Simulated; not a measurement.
Geometry optimisation, DFT PBEsol, scalar-relativistic, plane waves, PAW.

The input (input.yaml):

```yaml
accuracy: low
crystal:
  lattice:
    - [5.383466, 0.0, 0.0]
    - [-2.691733, 9.165892, 0.0]
    - [0.0, 0.0, 16.673832]
  atoms:
    - { symbol: Ho, position: [0.2132034, 0.9264069, 0.1568432], spin: 4.0 }
    - { symbol: Ho, position: [0.8299171, 0.1598342, 0.1174217], spin: 4.0 }
    - { symbol: Br, position: [0.4161433, 0.3322866, 0.0882978] }
    - { symbol: Br, position: [0.6269772, 0.7539545, 0.1859671] }
    - { symbol: O, position: [0.5, 0.0, 0.0599742] }
    - { symbol: O, position: [0.0, 0.0, 0.0599742] }
    - { symbol: Ho, position: [0.756324, 0.012648, 0.3111597], spin: 4.0 }
    - { symbol: Ho, position: [0.3730377, 0.2460754, 0.2717382], spin: 4.0 }
    - { symbol: Br, position: [0.9592639, 0.4185278, 0.2426143] }
    - { symbol: Br, position: [0.1700978, 0.8401956, 0.3402836] }
    - { symbol: O, position: [0.0431206, 0.0862411, 0.2142907] }
    - { symbol: O, position: [0.5431206, 0.0862411, 0.2142907] }
    - { symbol: Br, position: [0.7829626, 0.5597618, 0.3396839], spin: 1.0 }
magnetization:
  spin_polarized: true
basis:
  ecutwfc: 420.0
kpoints:
  mp_grid: { grid: [2, 1, 1] }
hamiltonian:
  xc: pbesol
scf:
  occupations: { method: fermi_dirac, width: 0.02 }
  lower_state_search: "off"
relax:
  f_tol: 0.08
  max_steps: 25
  adjacent_minimum: "off"
  constraints: [{ sites: [2, 4, 5] }]
```

Launched with:

```bash
$ dft run input.yaml --threads 2 --pin off --max-ram 5120MiB --backend cpu --events-out ev --progress --plain --runs-dir out
```

Question: Where does it end, and by what steps?

Answer: The run was cut off at its time limit. No Hubbard correction was used and the magnetic state wasn't searched. Limits of this set-up: coarse k mesh, thin slab, slab without dipole correction, low accuracy level. After 19 steps the energy has fallen by 5.628 eV; Br13 moved furthest, 3.27 Å. Parted: Br9–Br13.

| step | energy less start (eV) | largest force component (eV/Å) | accepted |
| --- | --- | --- | --- |
| 0 | 0.0000 | 2.831 | yes |
| 1 | -2.5767 | 1.811 | yes |
| 2 | -3.8661 | 1.057 | yes |
| 3 | -4.2673 | 0.833 | yes |
| 4 | -4.5216 | 0.678 | yes |
| 5 | -4.7025 | 0.602 | yes |
| 6 | -4.8614 | 0.375 | yes |
| 7 | -4.9695 | 0.298 | yes |
| 8 | -5.0516 | 0.266 | yes |
| 9 | -5.1211 | 0.241 | yes |
| 10 | -5.1798 | 0.238 | yes |
| 11 | -5.2322 | 0.219 | yes |
| 12 | -5.2841 | 0.235 | yes |
| 13 | -5.3320 | 0.222 | yes |
| 14 | -5.3778 | 0.207 | yes |
| 15 | -5.4263 | 0.209 | yes |
| 16 | -5.4745 | 0.183 | yes |
| 17 | -5.5247 | 0.185 | yes |
| 18 | -5.5766 | 0.170 | yes |
| 19 | -5.6278 | 0.253 | yes |

```xyz
13
Lattice="5.3835 0.0000 0.0000 -2.6917 9.1659 0.0000 0.0000 0.0000 16.6738" Properties=species:S:1:pos:R:3
Ho -1.349 8.549 2.388
Ho 4.035 1.323 1.770
Br 1.346 3.046 1.472
Br 1.283 6.938 3.217
O 2.692 0.000 1.000
O 0.000 0.000 1.000
Ho 3.991 -0.095 4.949
Ho 1.335 2.431 4.113
Br 4.057 3.715 3.916
Br -1.405 7.875 5.661
O -0.024 0.809 3.590
O 2.676 0.819 3.564
Br 1.676 2.231 6.768
```

Time of the run: 17 min on 2 threads of Intel(R) Xeon(R) Platinum 8259CL CPU @ 2.50GHz (Skylake/Cascade Lake) (shared host), peak memory 1.6 GiB.
